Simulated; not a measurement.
# SnO: a line through an energy map, part 2 of 2

How does the energy of SnO (P4/nmm, No. 129; 4 atoms in the cell) vary with volume per atom, at c/a of the conventional cell = 1.354?

DFT LDA, scalar-relativistic, plane waves, PAW.

## (7) Grid point (16.51 Å³, 1.354)

File input.yaml:

```yaml
crystal:
  lattice:
    - [3.6533018424, 0.0, 0.0]
    - [0.0, 3.6533018424, 0.0]
    - [0.0, 0.0, 4.947301355]
  atoms:
    - { symbol: Sn, position: [0.0, 0.5, 0.2455950842] }
    - { symbol: Sn, position: [0.5, 0.0, 0.7544049158] }
    - { symbol: O, position: [0.0, 0.0, 0.0] }
    - { symbol: O, position: [0.5, 0.5, 0.0] }
basis:
  ecutwfc: 520.0
kpoints:
  mp_grid: { grid: [12, 12, 10] }
hamiltonian:
  xc: lda
  pseudopotentials: { kind: paw, paw: { folder: soft_1 } }
scf:
  occupations: { method: gaussian, width: 0.15 }
output:
  forces: true
  stress: true
  eigenvalues: true
```

Started as:

```
dft run input.yaml --threads 1 --pin off --max-ram 2048MiB --backend cpu --events-out ev --progress --plain --runs-dir out
```

What it wrote (excerpt; [...] marks lines left out):

```text
Warning: <dir> the record states the generating functional pbe (its physics header spells it `PBE`), which answers neither for hamiltonian.xc's functional nor for the lda family's — results may be inconsistent (PPs are generated against a specific XC)
[...]
Warning: RAYON_NUM_THREADS=1 ignored (pool sized by the plan → 1); use --threads N
[...]
Pseudopotentials: kind: paw
Pseudopotential: Sn, paw, valence charge 14, recommended cutoff 420 eV (normal), <dir>
Pseudopotential: O, paw, valence charge 6, recommended cutoff 420 eV (normal), <dir>
Functional definition: SPW92
[...]
Crystal: 4 atoms, lattice volume = 66.030 Å³
Basis set: ecut = 520 eV, 1811 PW (Γ)
Bands: 24, of which v1, the nominal top of the filled ones, is band 20 counted from 1 (19 counted from 0)
Symmetry: 16 space group operations
Space group: P4/nmm (ITA 129), of the structure as read, at distance tolerance 4.0e-5 Å
k-points: 168 of 1440
[...]
SCF iter   1: F=—  HF=-12870.611993 eV  |F-HF|=—  |Δ(HF+E_count)|=         —  Δρ=5.33e-2  dr2=2.71e0  ethr=3.10e-3  ⟨swp⟩=5.5  Hψ=18455  notcnv=0
[...]
SCF iter  10: F=-12869.877651 eV  HF=-12869.877651 eV  |F-HF|=9.44e-9  |Δ(HF+E_count)|=   7.21e-8  Δρ=5.13e-6  dr2=2.30e-8  ethr=2.50e-10  ⟨swp⟩=7.0  Hψ=20542  notcnv=0
[...]
SCF converged after 10 iterations
Free energy (F): -12869.877651 eV
[...]
E sigma→0 (E₀):  -12869.875655 eV
Entropy (-TS):   -0.003992 eV (-0.998 meV/atom)
Fermi energy:    10.723820 eV
[...]
--- Forces (eV/Å), atoms counted from 1 ---
  atom   1  Sn     0.00000000     0.00000000    -0.52642144
  atom   2  Sn     0.00000000     0.00000000     0.52642144
  atom   3  O      0.00000000     0.00000000     0.00000000
  atom   4  O      0.00000000     0.00000000    -0.00000000
[...]
--- Stress (GPa, compression-positive) ---
        4.034810       0.000000       0.000000
        0.000000       4.034810       0.000000
        0.000000       0.000000      -4.479259
  P = ⅓ Tr σ = 1.1968 GPa (11.968 kbar)
--- Band table (eV; the first three rows and the last of 168) ---
  k-point 0: bands = ["-11.4368", "-11.0039", "-10.9643", "-10.9643", "-10.9095", "-10.8943", "-10.8568", "-10.8187", "-10.8135", "-10.8135", "-9.9017", "-6.6385", "2.1348", "3.3137", "4.1450", "4.1450", "6.9101", "7.6269", "7.6269", "10.9309", "13.2517", "14.9150", "15.3021", "15.3021"]
[...]
```

Wall time 19 s (1 thread of AMD EPYC 7R43 (Zen 3), shared host); peak memory 0.56 GiB.

That is 25 meV/atom from the zero.

## (8) Point (17.50 Å³, 1.354)

Edit input.yaml of step 7 so:

```diff
@@ -2,5 +2,5 @@
   lattice:
-    - [3.6533018424, 0.0, 0.0]
-    - [0.0, 3.6533018424, 0.0]
-    - [0.0, 0.0, 4.947301355]
+    - [3.7249621545, 0.0, 0.0]
+    - [0.0, 3.7249621545, 0.0]
+    - [0.0, 0.0, 5.0443437496]
   atoms:
```

Started as:

```
dft run input.yaml --threads 1 --pin off --max-ram 2048MiB --backend cpu --events-out ev --progress --plain --runs-dir out
```

What it wrote (excerpt; [...] marks lines left out):

```text
Warning: <dir> the record states the generating functional pbe (its physics header spells it `PBE`), which answers neither for hamiltonian.xc's functional nor for the lda family's — results may be inconsistent (PPs are generated against a specific XC)
[...]
Warning: RAYON_NUM_THREADS=1 ignored (pool sized by the plan → 1); use --threads N
[...]
Pseudopotentials: kind: paw
Pseudopotential: Sn, paw, valence charge 14, recommended cutoff 420 eV (normal), <dir>
Pseudopotential: O, paw, valence charge 6, recommended cutoff 420 eV (normal), <dir>
Functional definition: SPW92
[...]
Crystal: 4 atoms, lattice volume = 69.992 Å³
Basis set: ecut = 520 eV, 1883 PW (Γ)
Bands: 24, of which v1, the nominal top of the filled ones, is band 20 counted from 1 (19 counted from 0)
Symmetry: 16 space group operations
Space group: P4/nmm (ITA 129), of the structure as read, at distance tolerance 4.1e-5 Å
k-points: 168 of 1440
[...]
SCF iter   1: F=—  HF=-12870.547760 eV  |F-HF|=—  |Δ(HF+E_count)|=         —  Δρ=5.45e-2  dr2=2.80e0  ethr=3.10e-3  ⟨swp⟩=5.6  Hψ=18586  notcnv=0
[...]
SCF iter  10: F=-12869.832952 eV  HF=-12869.832952 eV  |F-HF|=1.51e-8  |Δ(HF+E_count)|=   6.90e-8  Δρ=5.95e-6  dr2=3.24e-8  ethr=2.50e-10  ⟨swp⟩=7.0  Hψ=20353  notcnv=0
[...]
SCF converged after 10 iterations
Free energy (F): -12869.832952 eV
[...]
E sigma→0 (E₀):  -12869.831587 eV
Entropy (-TS):   -0.002731 eV (-0.683 meV/atom)
Fermi energy:    9.717663 eV
[...]
--- Forces (eV/Å), atoms counted from 1 ---
  atom   1  Sn     0.00000000     0.00000000    -1.35043436
  atom   2  Sn     0.00000000     0.00000000     1.35043436
  atom   3  O      0.00000000     0.00000000     0.00000000
  atom   4  O      0.00000000     0.00000000     0.00000000
[...]
--- Stress (GPa, compression-positive) ---
       -2.155800       0.000000       0.000000
        0.000000      -2.155800       0.000000
        0.000000       0.000000      -9.228654
  P = ⅓ Tr σ = -4.5134 GPa (-45.134 kbar)
--- Band table (eV; the first three rows and the last of 168) ---
  k-point 0: bands = ["-12.1748", "-11.8450", "-11.8037", "-11.8037", "-11.7743", "-11.7465", "-11.7313", "-11.6863", "-11.6837", "-11.6837", "-10.2158", "-7.3759", "1.5776", "2.5747", "3.6765", "3.6765", "6.2663", "6.9591", "6.9591", "9.8168", "12.0184", "13.9639", "14.2032", "14.2032"]
[...]
```

Wall time 21 s (1 thread of AMD EPYC 7R43 (Zen 3), shared host); peak memory 0.57 GiB.

On the map this point reads 36 meV/atom.

## (9) The run at (18.49 Å³, 1.354)

Edit input.yaml of step 8 so:

```diff
@@ -2,5 +2,5 @@
   lattice:
-    - [3.7249621545, 0.0, 0.0]
-    - [0.0, 3.7249621545, 0.0]
-    - [0.0, 0.0, 5.0443437496]
+    - [3.7939275928, 0.0, 0.0]
+    - [0.0, 3.7939275928, 0.0]
+    - [0.0, 0.0, 5.1377367462]
   atoms:
```

Started as:

```
dft run input.yaml --threads 1 --pin off --max-ram 2048MiB --backend cpu --events-out ev --progress --plain --runs-dir out
```

What it wrote (excerpt; [...] marks lines left out):

```text
Warning: <dir> the record states the generating functional pbe (its physics header spells it `PBE`), which answers neither for hamiltonian.xc's functional nor for the lda family's — results may be inconsistent (PPs are generated against a specific XC)
[...]
Warning: RAYON_NUM_THREADS=1 ignored (pool sized by the plan → 1); use --threads N
[...]
Pseudopotentials: kind: paw
Pseudopotential: Sn, paw, valence charge 14, recommended cutoff 420 eV (normal), <dir>
Pseudopotential: O, paw, valence charge 6, recommended cutoff 420 eV (normal), <dir>
Functional definition: SPW92
[...]
Crystal: 4 atoms, lattice volume = 73.952 Å³
Basis set: ecut = 520 eV, 1975 PW (Γ)
Bands: 24, of which v1, the nominal top of the filled ones, is band 20 counted from 1 (19 counted from 0)
Symmetry: 16 space group operations
Space group: P4/nmm (ITA 129), of the structure as read, at distance tolerance 4.2e-5 Å
k-points: 168 of 1440
[...]
SCF iter   1: F=—  HF=-12870.371614 eV  |F-HF|=—  |Δ(HF+E_count)|=         —  Δρ=5.60e-2  dr2=2.93e0  ethr=3.10e-3  ⟨swp⟩=5.6  Hψ=18539  notcnv=0
[...]
SCF iter  10: F=-12869.667124 eV  HF=-12869.667124 eV  |F-HF|=5.42e-9  |Δ(HF+E_count)|=   5.95e-8  Δρ=5.47e-6  dr2=2.21e-8  ethr=2.50e-10  ⟨swp⟩=7.1  Hψ=20621  notcnv=0
[...]
SCF converged after 10 iterations
Free energy (F): -12869.667124 eV
[...]
E sigma→0 (E₀):  -12869.666372 eV
Entropy (-TS):   -0.001505 eV (-0.376 meV/atom)
Fermi energy:    8.813986 eV
[...]
--- Forces (eV/Å), atoms counted from 1 ---
  atom   1  Sn     0.00000000     0.00000000    -1.99551558
  atom   2  Sn     0.00000000     0.00000000     1.99551558
  atom   3  O      0.00000000     0.00000000     0.00000000
  atom   4  O      0.00000000     0.00000000    -0.00000000
[...]
--- Stress (GPa, compression-positive) ---
       -6.691557       0.000000       0.000000
        0.000000      -6.691557       0.000000
        0.000000       0.000000     -12.675989
  P = ⅓ Tr σ = -8.6864 GPa (-86.864 kbar)
--- Band table (eV; the first three rows and the last of 168) ---
  k-point 0: bands = ["-12.8639", "-12.6114", "-12.5699", "-12.5699", "-12.5586", "-12.5233", "-12.5229", "-12.4752", "-12.4735", "-12.4735", "-10.5023", "-8.0169", "1.0700", "1.9030", "3.2629", "3.2629", "5.6952", "6.3627", "6.3627", "8.8273", "10.9292", "13.0998", "13.2167", "13.2167"]
[...]
```

Run time: 23 s. Hardware: 1 thread of AMD EPYC 7R43 (Zen 3), shared host; peak memory 0.58 GiB.

Energy on the map's scale: 78 meV/atom.

## (10) The line in numbers

The summary covers parts 1 to 2.

```
volume per atom (Å³)  step  energy (meV/atom)  slope (meV/atom per Å³)  pressure (GPa)  largest force on an atom (eV/Å)
               14.53     3                144                     −125            20.1                             1.80
               15.52     4                 56                      −57             9.1                             0.51
               16.51     7                 25                       −7             1.2                             0.53
               17.50     8                 36                       28            −4.5                             1.35
               18.49     9                 78                       54            −8.7                             2.00
```

Energies count from the relaxed crystal. Slopes come from the forces (and the stress, where the cell changes), not from differences of energies.

| run | outcome |
| --- | --- |
| step 5, run with hubbard.sites [{species: Sn, l: p, u_eff: 40.0}] (against step 4) | converged, 11 SCF cycles; not a sound result |

What this shows: The lowest point of the line is at 16.51 Å³, 25 meV/atom from the zero. A fit to energies and slopes at the lowest point and its two neighbours puts the minimum at 16.691 Å³, with a curvature of about 40 meV/atom per (Å³)². V·d²E/dV² there is about 110 GPa, a bulk modulus under this line's constraint. The well is lopsided: two grid steps out, the energy rises by 119 meV/atom towards smaller values and 53 meV/atom towards larger ones. The highest point computed, at 14.53 Å³, lies 119 meV/atom above the lowest. This is one cut through a surface in two coordinates; the map's lowest point lies off it. A rigid map gives upper bounds: relaxing the other coordinates can only lower a point. The gap on the mesh closes on part of the grid.
